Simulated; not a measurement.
# CH9InSi2: reading failed and doubtful runs

3 inputs were typed for CH9InSi2. Each is run as it stands; the log then has to tell whether the result can be used.

Program: an electronic-structure code, Gaussian basis. Level of theory: the settings change from run to run. These are calculated values, not measurements.

1 further run of the same task is left out (for a known fault of the program). Runs told in other sessions of the task aren't counted.

## 1. The molecule

An earlier PBE0-D4 in a triple-zeta def2 set relaxation fixed the geometry. In takes a core potential in def2 sets; no spin-orbit term is included.

SMILES `[SiH3][CH2][InH][SiH3]`, 13 atoms, charge 0, spin multiplicity 1.

Atoms are counted from 1 here; the program's logs count them from 0.

Bond lengths: Si1–C2 1.859 Å, Si1–H5 1.491 Å, Si1–H6 1.490 Å, Si1–H7 1.492 Å, C2–In3 2.167 Å, C2–H8 1.093 Å, C2–H9 1.094 Å, In3–Si4 2.575 Å, In3–H10 1.731 Å, Si4–H11 1.490 Å, Si4–H12 1.491 Å, Si4–H13 1.489 Å. Angles: C2–Si1–H5 110.0°, C2–Si1–H6 113.5°, C2–Si1–H7 110.5°, H5–Si1–H6 107.8°, H5–Si1–H7 107.2°, H6–Si1–H7 107.6°, Si1–C2–In3 111.8°, Si1–C2–H8 110.5°, Si1–C2–H9 108.9°, In3–C2–H8 109.0°, In3–C2–H9 107.9°, H8–C2–H9 108.7°, C2–In3–Si4 119.2°, C2–In3–H10 117.7°, Si4–In3–H10 123.0°, In3–Si4–H11 111.8°, In3–Si4–H12 109.8°, In3–Si4–H13 112.1° and more.

## 2. Attempt 1

in.yaml

```yaml
crystal:
  periodic: [false, false, false]
  atoms:
    - {symbol: Si, position_ang: [-0.970630, 1.946276, -0.477780]}
    - {symbol: C, position_ang: [-0.151543, 1.189141, 1.009919]}
    - {symbol: In, position_ang: [1.268018, -0.349463, 0.450488]}
    - {symbol: Si, position_ang: [0.394771, -2.634197, -0.355543]}
    - {symbol: H, position_ang: [-1.702319, 0.898764, -1.246019]}
    - {symbol: H, position_ang: [-1.941498, 3.023997, -0.136106]}
    - {symbol: H, position_ang: [0.050239, 2.533455, -1.393225]}
    - {symbol: H, position_ang: [0.365927, 1.954800, 1.592980]}
    - {symbol: H, position_ang: [-0.917559, 0.726421, 1.639633]}
    - {symbol: H, position_ang: [2.952109, 0.040471, 0.533009]}
    - {symbol: H, position_ang: [1.158082, -3.763172, 0.247170]}
    - {symbol: H, position_ang: [0.539315, -2.736440, -1.836191]}
    - {symbol: H, position_ang: [-1.044911, -2.830063, -0.028325]}
basis:
  gaussian: {orbitals: def2-mTZVPP}
magnetization: {spin_polarized: true, initial_magnetization: 2}
hamiltonian: {xc: {name: wB97X-D}, pseudopotentials: {relativity: none}}
output: {forces: true}
```

Run with:

```bash
dft run in.yaml --threads 4 --pin off --events-out ev --progress --plain --max-ram 10444MiB
```

The log of the run:

```text
Error: YAML parse error: error: line 20 column 19: hamiltonian.xc: no functional is named "wB97X-D"; the names, which are not case-sensitive, are SVWN5, SPW92, PBE, PBE0, PBEsol, revPBE, revPBE0, RPBE, rPW86-PBE, HSE06, wPBEh, LC-wPBE, HISS, HF, BLYP, B3LYP, B3LYP5, BHLYP, CAM-B3LYP, r2SCAN, r2SCANh, r2SCAN0, r2SCAN50, B97, wB97, wB97X, wB97X-V, B97M-V, wB97M-V, B2PLYP, B2GP-PLYP, PBE0-DH, PBE-QIDH
  --> <input>:20:19
   |
18 |   gaussian: {orbitals: def2-mTZVPP}
19 | magnetization: {spin_polarized: true, initial_magnetization: 2}
20 | hamiltonian: {xc: {name: wB97X-D}, pseudopotentials: {relativity: none}}
   |                   ^ hamiltonian.xc: no functional is named "wB97X-D"; the names, which are not case-sensitive, are SVWN5, SPW92, PBE, PBE0, PBEsol, revPBE, revPBE0, RPBE, rPW86-PBE, HSE06, wPBEh, LC-wPBE, HISS, HF, BLYP, B3LYP, B3LYP5, BHLYP, CAM-B3LYP, r2SCAN, r2SCANh, r2SCAN0, r2SCAN50, B97, wB97, wB97X, wB97X-V, B97M-V, wB97M-V, B2PLYP, B2GP-PLYP, PBE0-DH, PBE-QIDH
21 | output: {forces: true}
   |
```

It took 0.05 s on 4 threads of Intel Xeon Platinum 8488C, shared host.

**Diagnosis.** Refused before any calculation. The method's name isn't one that the program takes here. It also asks for charge 0 and multiplicity 3, another species or state than the molecule above. To mend it, name a functional that the program knows, and set charge and spin to those of the species named.

## 3. Attempt 2

in.yaml

```yaml
crystal:
  periodic: [false, false, false]
  atoms:
    - {symbol: Si, position_ang: [-1.817076, 3.673734, -0.808978]}
    - {symbol: C, position_ang: [-0.211433, 2.257622, 1.942606]}
    - {symbol: In, position_ang: [2.476985, -0.680049, 0.856737]}
    - {symbol: Si, position_ang: [0.686084, -4.925047, -0.704844]}
    - {symbol: H, position_ang: [-3.168137, 1.853860, -2.324005]}
    - {symbol: H, position_ang: [-3.656190, 5.719226, -0.302888]}
    - {symbol: H, position_ang: [0.135852, 4.866058, -2.667128]}
    - {symbol: H, position_ang: [0.613447, 3.690134, 2.973439]}
    - {symbol: H, position_ang: [-1.694599, 1.367732, 3.100347]}
    - {symbol: H, position_ang: [5.613133, 0.041463, 1.032565]}
    - {symbol: H, position_ang: [2.077973, -7.107149, 0.501685]}
    - {symbol: H, position_ang: [1.042524, -5.179557, -3.436420]}
    - {symbol: H, position_ang: [-1.997653, -5.330714, 0.079415]}
basis:
  gaussian: {orbitals: STO-3G}
hamiltonian: {xc: {name: rPW86-PBE}}
output: {forces: true}
```

Launched as before.

The log of the run (excerpt; [...] marks lines left out):

```text
Functional definition: rPW86-PBE
  name "rPW86-PBE"
  cite "Murray, Lee & Langreth, J. Chem. Theory Comput. 5, 2754 (2009) doi:10.1021/ct900365q"
  cite "Perdew, Burke & Ernzerhof, Phys. Rev. Lett. 77, 3865 (1996) doi:10.1103/PhysRevLett.77.3865"
  parent pbe
[...]
708 factors; integrals over basis functions are off by at most 3.7e-5 eV
[...]
mean field -171434.31118462 eV, -6300.0947336850 hartree, gradient 1.7e-5 eV, S^2 0.000000; 12 other end points of the search recorded, 0 dependent functions left out
[...]
reference -171434.31138675 eV, -6300.0947411133 hartree; 46, 46 occupied and 13, 13 virtual orbitals, 708 factors
Total energy: -171434.31138675 eV, -6300.0947411133 hartree
Atom 0 at    -1.817076     3.673734    -0.808978 Å, force    -1.253246     0.485511    -1.613728 eV/Å
Atom 1 at    -0.211433     2.257622     1.942606 Å, force    -0.969957     1.391416     3.175998 eV/Å
[...]
Atom 3 at     0.686084    -4.925047    -0.704844 Å, force    -0.726742    -2.172521    -0.786372 eV/Å
Atom 4 at    -3.168137     1.853860    -2.324005 Å, force     1.297740     1.723029     1.467614 eV/Å
Atom 5 at    -3.656190     5.719226    -0.302888 Å, force     1.541718    -1.739559    -0.403128 eV/Å
Atom 6 at     0.135852     4.866058    -2.667128 Å, force    -1.223015    -0.786332     1.208074 eV/Å
Atom 7 at     0.613447     3.690134     2.973439 Å, force    -1.977377    -3.146572    -1.997855 eV/Å
Atom 8 at    -1.694599     1.367732     3.100347 Å, force     2.783661     1.833639    -1.926206 eV/Å
Atom 9 at     5.613133     0.041463     1.032565 Å, force    -1.716663    -0.398071    -0.097286 eV/Å
Atom 10 at     2.077973    -7.107149     0.501685 Å, force    -1.056471     1.706930    -0.936405 eV/Å
Atom 11 at     1.042524    -5.179557    -3.436420 Å, force    -0.341192     0.230758     2.430175 eV/Å
Atom 12 at    -1.997653    -5.330714     0.079415 Å, force     2.155917     0.342598    -0.667278 eV/Å
Dipole moment:     0.775828    -0.344879     0.281848 e Å
```

It took 7 s on 4 threads of Intel Xeon Platinum 8488C, shared host.

**Diagnosis.** The run converged, but a converged run isn't a right one. The coordinates are in bohr but typed as ångström. The shortest distance is 1.95 Å (C2–H8), against 1.09 Å in the relaxed molecule. Its energy is no property of the relaxed molecule. Fix: take the coordinates from the file in ångström.

## 4. Attempt 3

in.yaml

```yaml
crystal:
  periodic: [false, false, false]
  atoms:
    - {symbol: Si, position_ang: [-0.970630, 1.946276, -0.477780]}
    - {symbol: C, position_ang: [-0.151543, 1.189141, 1.009919]}
    - {symbol: In, position_ang: [1.268018, -0.349463, 0.450488]}
    - {symbol: Si, position_ang: [0.394771, -2.634197, -0.355543]}
    - {symbol: H, position_ang: [-1.702319, 0.898764, -1.246019]}
    - {symbol: H, position_ang: [-1.941498, 3.023997, -0.136106]}
    - {symbol: H, position_ang: [0.050239, 2.533455, -1.393225]}
    - {symbol: H, position_ang: [0.365927, 1.954800, 1.592980]}
    - {symbol: H, position_ang: [-0.917559, 0.726421, 1.639633]}
    - {symbol: H, position_ang: [2.952109, 0.040471, 0.533009]}
    - {symbol: H, position_ang: [1.158082, -3.763172, 0.247170]}
    - {symbol: H, position_ang: [0.539315, -2.736440, -1.836191]}
    - {symbol: H, position_ang: [-1.044911, -2.830063, -0.028325]}
basis:
  gaussian: {orbitals: def2-TZVP, point_charges: [{charge: 1.00, position_ang: [6.172, 0.472, 0.358]}]}
hamiltonian: {xc: {name: M06-2X}}
```

Launched as before.

The log of the run:

```text
Error: YAML parse error: error: line 19 column 19: hamiltonian.xc: no functional is named "M06-2X"; the names, which are not case-sensitive, are SVWN5, SPW92, PBE, PBE0, PBEsol, revPBE, revPBE0, RPBE, rPW86-PBE, HSE06, wPBEh, LC-wPBE, HISS, HF, BLYP, B3LYP, B3LYP5, BHLYP, CAM-B3LYP, r2SCAN, r2SCANh, r2SCAN0, r2SCAN50, B97, wB97, wB97X, wB97X-V, B97M-V, wB97M-V, B2PLYP, B2GP-PLYP, PBE0-DH, PBE-QIDH
  --> <input>:19:19
   |
17 | basis:
18 |   gaussian: {orbitals: def2-TZVP, point_charges: [{charge: 1.00, position_ang: [6.1…
19 | hamiltonian: {xc: {name: M06-2X}}
   |                   ^ hamiltonian.xc: no functional is named "M06-2X"; the names, which are not case-sensitive, are SVWN5, SPW92, PBE, PBE0, PBEsol, revPBE, revPBE0, RPBE, rPW86-PBE, HSE06, wPBEh, LC-wPBE, HISS, HF, BLYP, B3LYP, B3LYP5, BHLYP, CAM-B3LYP, r2SCAN, r2SCANh, r2SCAN0, r2SCAN50, B97, wB97, wB97X, wB97X-V, B97M-V, wB97M-V, B2PLYP, B2GP-PLYP, PBE0-DH, PBE-QIDH
```

Wall time 0.05 s (4 threads of Intel Xeon Platinum 8488C, shared host).

What is wrong: The program refused the input. The method's name isn't one that the program takes here. Fix: name a functional that the program knows, and remove the point charge.

## 5. How the tries ended

```csv
attempt,level,ended,cause,time
1,wB97X-D/def2-mTZVPP,refused,the method's name isn't one that the program takes here,0.05 s
2,rPW86-PBE/STO-3G,converged,the coordinates are in bohr but typed as ångström,7 s
3,M06-2X/def2-TZVP,refused,the method's name isn't one that the program takes here,0.05 s
```

2 refused, 1 converged. A refusal costs next to no computing time. The dangerous case is the input that converges on a wrong geometry, charge, spin, basis or grid: often only a look at the input shows it.
